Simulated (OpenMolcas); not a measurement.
# Pd⁵⁺ among point charges: CASSCF and CASPT2 levels and susceptibility, part 2 of 2

How does a field of 5 point charges split the states of Pd⁵⁺, and what χT follows?

OpenMolcas 26.06; ANO-RCC-VDZP, DKH2, active space 5 electrons in 5 orbitals (4d), orbitals: per spin and parity. Surroundings: 5 point charges of -2 e arranged as a trigonal bipyramid (D3h), 2.12 Å from the ion, with the axial distance 2.544 Å. The steps go on from the part before.

**7. CASPT2: IPEA 0.25, imaginary shift 0.1 (closed shells correlated: 4s 4p)**

a.inp reads:

```
>>> COPY JOB001 $Project.JobIph
&CASPT2
Multistate=1 1
Frozen=14
IPEA=0.25
Imaginary=0.1
MaxIter=60
WThr=0.0 0.3 0.05
PrWF=0.5
NoMix
>>> COPY JOB002 $Project.JobIph
&CASPT2
Multistate=24 1 2 3 4 5 6 7 8 9 10 11 12 13 14 15 16 17 18 19 20 21 22
23 24
NoMult
Frozen=14
IPEA=0.25
Imaginary=0.1
MaxIter=60
WThr=0.0 0.3 0.05
PrWF=0.5
NoMix
>>> COPY JOB003 $Project.JobIph
&CASPT2
Multistate=75 1 2 3 4 5 6 7 8 9 10 11 12 13 14 15 16 17 18 19 20 21 22
23 24 25 26 27 28 29 30 31 32 33 34 35 36 37 38 39 40 41 42 43 44 45 46
47 48 49 50 51 52 53 54 55 56 57 58 59 60 61 62 63 64 65 66 67 68 69 70
71 72 73 74 75
NoMult
Frozen=14
IPEA=0.25
Imaginary=0.1
MaxIter=60
WThr=0.0 0.3 0.05
PrWF=0.5
NoMix
```

Command:

```
$ OMP_NUM_THREADS=1 MOLCAS_MEM=1689 MOLCAS_PROJECT=a pymolcas a.inp > a.log
```

Standard output:

```text
Orbital specifications:
      -----------------------

      Symmetry species                           1
                                                 a
      Frozen orbitals                           14
      Inactive orbitals                          4
      Active orbitals                            5
      Secondary orbitals                        20
      Deleted orbitals                           0
      Number of basis functions                 43
Type of calculation                        SS-CASPT2
      Fock operator                              state-specific
      IPEA shift                                 0.25
      Real shift                                 0.00
      Imaginary shift                            0.10
      The input orbitals will be transformed to quasi-canonical
Reference energy:       -5047.5731246728
      E2 (Non-variational):      -0.2160903556
      Shift correction:          -0.0000749662
      E2 (Variational):          -0.2161653218
      Total energy:           -5047.7892899946
      Residual norm:              0.0000000270
      Reference weight:           0.96234
      Contributions to the CASPT2 correlation energy
      Active & Virtual Only:         -0.0460136805
      One Inactive Excited:          -0.1110423791
      Two Inactive Excited:          -0.0590342960
::    CASPT2 Root  1     Total energy:  -5047.78928999
Orbital specifications:
      -----------------------

      Symmetry species                           1
                                                 a
      Frozen orbitals                           14
      Inactive orbitals                          4
      Active orbitals                            5
      Secondary orbitals                        20
      Deleted orbitals                           0
      Number of basis functions                 43
Type of calculation                        SS-CASPT2
      Fock operator                              state-specific
      IPEA shift                                 0.25
      Real shift                                 0.00
      Imaginary shift                            0.10
      The input orbitals will be transformed to quasi-canonical
Reference energy:       -5047.4246211550
      E2 (Non-variational):      -0.2243909131
      Shift correction:          -0.0000796406
      E2 (Variational):          -0.2244705537
      Total energy:           -5047.6490917086
      Residual norm:              0.0000006472
      Reference weight:           0.96069
      Contributions to the CASPT2 correlation energy
      Active & Virtual Only:         -0.0465848986
      One Inactive Excited:          -0.1187022262
      Two Inactive Excited:          -0.0591037883
Reference energy:       -5047.4246211548
      E2 (Non-variational):      -0.2243910341
      Shift correction:          -0.0000796404
      E2 (Variational):          -0.2244706745
      Total energy:           -5047.6490918293
      Residual norm:              0.0000006471
      Reference weight:           0.96069
      Contributions to the CASPT2 correlation energy
      Active & Virtual Only:         -0.0465848483
      One Inactive Excited:          -0.1187024005
      Two Inactive Excited:          -0.0591037852
::    CASPT2 Root  1     Total energy:  -5047.64909171
::    CASPT2 Root  2     Total energy:  -5047.64909183
::    CASPT2 Root  3     Total energy:  -5047.64879093
::    CASPT2 Root  4     Total energy:  -5047.64877874
::    CASPT2 Root  5     Total energy:  -5047.64750237
::    CASPT2 Root  6     Total energy:  -5047.64755089
::    CASPT2 Root  7     Total energy:  -5047.64711367
::    CASPT2 Root  8     Total energy:  -5047.64756285
::    CASPT2 Root  9     Total energy:  -5047.64755869
::    CASPT2 Root 10     Total energy:  -5047.62841428
::    CASPT2 Root 11     Total energy:  -5047.62841430
::    CASPT2 Root 12     Total energy:  -5047.62985027
::    CASPT2 Root 13     Total energy:  -5047.62072272
::    CASPT2 Root 14     Total energy:  -5047.62075569
::    CASPT2 Root 15     Total energy:  -5047.61898515
::    CASPT2 Root 16     Total energy:  -5047.61859690
::    CASPT2 Root 17     Total energy:  -5047.61859723
::    CASPT2 Root 18     Total energy:  -5047.55881563
::    CASPT2 Root 19     Total energy:  -5047.55833148
::    CASPT2 Root 20     Total energy:  -5047.55823680
::    CASPT2 Root 21     Total energy:  -5047.55677522
::    CASPT2 Root 22     Total energy:  -5047.55680718
::    CASPT2 Root 23     Total energy:  -5047.55646269
::    CASPT2 Root 24     Total energy:  -5047.55646261
Orbital specifications:
      -----------------------

      Symmetry species                           1
                                                 a
      Frozen orbitals                           14
      Inactive orbitals                          4
      Active orbitals                            5
      Secondary orbitals                        20
      Deleted orbitals                           0
      Number of basis functions                 43
Type of calculation                        SS-CASPT2
      Fock operator                              state-specific
      IPEA shift                                 0.25
      Real shift                                 0.00
      Imaginary shift                            0.10
      The input orbitals will be transformed to quasi-canonical
Reference energy:       -5047.3595003501
      E2 (Non-variational):      -0.2236641444
      Shift correction:          -0.0000788054
      E2 (Variational):          -0.2237429498
      Total energy:           -5047.5832433000
      Residual norm:              0.0000003602
      Reference weight:           0.96090
      Contributions to the CASPT2 correlation energy
      Active & Virtual Only:         -0.0418018058
      One Inactive Excited:          -0.1288292857
      Two Inactive Excited:          -0.0530330529
Reference energy:       -5047.3595003497
      E2 (Non-variational):      -0.2235450828
      Shift correction:          -0.0000786841
      E2 (Variational):          -0.2236237669
      Total energy:           -5047.5831241166
      Residual norm:              0.0000003598
      Reference weight:           0.96094
      Contributions to the CASPT2 correlation energy
      Active & Virtual Only:         -0.0417961999
      One Inactive Excited:          -0.1287213525
      Two Inactive Excited:          -0.0530275304
::    CASPT2 Root  1     Total energy:  -5047.58324330
::    CASPT2 Root  2     Total energy:  -5047.58312412
::    CASPT2 Root  3     Total energy:  -5047.58250840
::    CASPT2 Root  4     Total energy:  -5047.58249833
::    CASPT2 Root  5     Total energy:  -5047.58266292
::    CASPT2 Root  6     Total energy:  -5047.58264377
::    CASPT2 Root  7     Total energy:  -5047.58217282
::    CASPT2 Root  8     Total energy:  -5047.58217273
::    CASPT2 Root  9     Total energy:  -5047.58121534
::    CASPT2 Root 10     Total energy:  -5047.58286514
::    CASPT2 Root 11     Total energy:  -5047.58285571
::    CASPT2 Root 12     Total energy:  -5047.58118127
::    CASPT2 Root 13     Total energy:  -5047.58117682
::    CASPT2 Root 14     Total energy:  -5047.56710678
::    CASPT2 Root 15     Total energy:  -5047.56717930
::    CASPT2 Root 16     Total energy:  -5047.56604152
::    CASPT2 Root 17     Total energy:  -5047.56604163
::    CASPT2 Root 18     Total energy:  -5047.56541251
::    CASPT2 Root 19     Total energy:  -5047.56032993
::    CASPT2 Root 20     Total energy:  -5047.56030467
::    CASPT2 Root 21     Total energy:  -5047.55777400
::    CASPT2 Root 22     Total energy:  -5047.55554115
::    CASPT2 Root 23     Total energy:  -5047.55554104
::    CASPT2 Root 24     Total energy:  -5047.55406753
::    CASPT2 Root 25     Total energy:  -5047.55420568
::    CASPT2 Root 26     Total energy:  -5047.54154885
::    CASPT2 Root 27     Total energy:  -5047.54153926
::    CASPT2 Root 28     Total energy:  -5047.54140222
::    CASPT2 Root 29     Total energy:  -5047.54145272
::    CASPT2 Root 30     Total energy:  -5047.53972759
```

This run took 9.6 s in all on 1 thread of Arm Neoverse V1, shared host.

SS-CASPT2: lowest energy less the reference's lowest, -0.2162 hartree; reference weights 0.954 to 0.962.

Spin-free states, with their symmetry labels:

| state | degeneracy | E (cm-1) | free-ion L (%) |
| --- | --- | --- | --- |
| 6A1 | 1 | 0 | S (100) |
| 4E | 2 | 30770 | G (93) |
| 4A2 | 1 | 30836 | G (99) |
| 4A1 | 1 | 30839 | G (99) |
| 4E | 2 | 31106 | G (100) |
| 4E | 2 | 31113 | G (100) |
| 4A1 | 1 | 31204 | G (100) |
| 4A2 | 1 | 34993 | P (100) |
| 4E | 2 | 35308 | P (70) |
| 4E | 2 | 36993 | D (100) |
| 4A1 | 1 | 37378 | D (100) |
| 4E | 2 | 37463 | D (75) |
| 2E | 2 | 45235 | I (94) |
| doublet | 2 | 45306 | I (100) |
| 2E | 2 | 45352 | I (98) |
| 2A1 | 1 | 45383 | I (96) |
| 2A2 | 1 | 45386 | I (96) |
| 2E | 2 | 45457 | I (98) |
| 2A1 | 1 | 45667 | I (100) |
| 2E | 2 | 45675 | I (100) |
| 2E | 2 | 48756 | D (71) |
| 2E | 2 | 48997 | D (74) |
| 2A1 | 1 | 49135 | D (100) |
| 2A1 | 1 | 50251 | F (88) |

With spin-orbit coupling:

```json
{"E (cm-1)": "0", "Degeneracy": "2", "Label": "E1/2", "2S+1": "6", "g": "2.00 5.99 5.99"}
{"E (cm-1)": "3", "Degeneracy": "2", "Label": "E3/2", "2S+1": "6", "g": "0.00 0.00 5.99"}
{"E (cm-1)": "8", "Degeneracy": "2", "Label": "E1/2", "2S+1": "6", "g": "0.00 0.00 9.98"}
{"E (cm-1)": "29770", "Degeneracy": "2", "Label": "E3/2", "2S+1": "4", "g": "0.00 0.00 1.94"}
{"E (cm-1)": "30120", "Degeneracy": "2", "Label": "E1/2", "2S+1": "4", "g": "1.09 1.09 1.95"}
{"E (cm-1)": "30470", "Degeneracy": "2", "Label": "E1/2", "2S+1": "4", "g": "0.01 0.01 3.40"}
{"E (cm-1)": "30550", "Degeneracy": "2", "Label": "E1/2", "2S+1": "4", "g": "0.02 0.02 5.29"}
{"E (cm-1)": "30630", "Degeneracy": "2", "Label": "E3/2", "2S+1": "4", "g": "0.00 0.00 2.23"}
{"E (cm-1)": "30670", "Degeneracy": "2", "Label": "E1/2", "2S+1": "4", "g": "0.12 0.12 1.15"}
{"E (cm-1)": "30860", "Degeneracy": "2", "Label": "E1/2", "2S+1": "4", "g": "0.66 2.70 2.70"}
{"E (cm-1)": "30900", "Degeneracy": "2", "Label": "E1/2", "2S+1": "4", "g": "0.10 0.10 7.62"}
{"E (cm-1)": "30930", "Degeneracy": "2", "Label": "E1/2", "2S+1": "4", "g": "0.11 0.11 5.68"}
{"E (cm-1)": "30980", "Degeneracy": "2", "Label": "E3/2", "2S+1": "4", "g": "0.00 0.00 11.18"}
{"E (cm-1)": "31040", "Degeneracy": "2", "Label": "E3/2", "2S+1": "4", "g": "0.00 0.00 2.93"}
{"E (cm-1)": "31140", "Degeneracy": "2", "Label": "E1/2", "2S+1": "4", "g": "0.06 0.06 6.85"}
{"E (cm-1)": "31150", "Degeneracy": "2", "Label": "E1/2", "2S+1": "4", "g": "0.07 0.07 5.80"}
{"E (cm-1)": "31170", "Degeneracy": "2", "Label": "E1/2", "2S+1": "4", "g": "0.00 0.00 13.95"}
{"E (cm-1)": "31200", "Degeneracy": "2", "Label": "E1/2", "2S+1": "4", "g": "1.69 2.17 2.17"}
{"E (cm-1)": "31350", "Degeneracy": "2", "Label": "E3/2", "2S+1": "4", "g": "0.00 0.00 5.08"}
{"E (cm-1)": "31360", "Degeneracy": "2", "Label": "E1/2", "2S+1": "4", "g": "0.00 0.00 9.56"}
{"E (cm-1)": "31510", "Degeneracy": "2", "Label": "E3/2", "2S+1": "4", "g": "0.00 0.00 10.79"}
{"E (cm-1)": "32340", "Degeneracy": "2", "Label": "E1/2", "2S+1": "4", "g": "1.64 4.37 4.37"}
{"E (cm-1)": "32820", "Degeneracy": "2", "Label": "E3/2", "2S+1": "4", "g": "0.00 0.00 5.00"}
{"E (cm-1)": "33440", "Degeneracy": "2", "Label": "E1/2", "2S+1": "4", "g": "1.79 3.44 3.44"}
```

Powder χT (cm³ K/mol): 3.83 at 2 K, 4.20 at 5 K, 4.31 at 10 K, 4.34 at 20 K, 4.35 at 50 K, 4.36 at 100 K, 4.36 at 150 K, 4.36 at 200 K, 4.36 at 250 K, 4.36 at 300 K.

**8. The methods side by side**

A. CASSCF
B. SS-CASPT2, IPEA 0.25, imaginary shift 0.1 (closed shells correlated: 4s 4p)

| method | ground state | first gap with spin-orbit (cm-1) | χT at 300 K |
| --- | --- | --- | --- |
| A | 6A1 | 0.6 | 4.36 |
| B | 6A1 | 2.6 | 4.36 |

**9. Results**

The summary covers parts 1 to 2.

```
                 quantity                                                                        value
                   method  SS-CASPT2, IPEA 0.25, imaginary shift 0.1 (closed shells correlated: 4s 4p)
   spin-free ground state                                              6A1, 1-fold in its orbital part
             lowest level                                            2-fold E1/2, g = 2.00, 5.99, 5.99
               next level                                                                     2.6 cm⁻¹
              χT at 300 K                                                               4.36 cm³ K/mol
effective moment at 300 K                                                                      5.90 μB
```

Cost by method:

| method | time of its own steps | time with the reference |
| --- | --- | --- |
| A. CASSCF | 26 s | 26 s |
| B. SS-CASPT2, IPEA 0.25, imaginary shift 0.1, +4s 4p | 9.6 s | 35 s |

Times are of one thread on a shared host.

**Reading.** The spin-free ground state (6A1) comes to 100 % from free-ion S terms and keeps the highest spin of the shell. χT at 300 K is 4.36, against 4.39 cm³ K/mol for the spin alone, as a half-filled shell (L = 0) has no orbital moment. An active space of the d shell alone favours high spin; real ions in strong fields can be low spin. CASPT2 does not keep the components of a term degenerate, and the means are used. The field of point charges can differ much from that of real complexes. With metal d orbitals alone active, the gaps between spin states are rough; where two lie within a few thousand cm-1, their order is open. This is an electrostatic model: the charges have no orbitals.
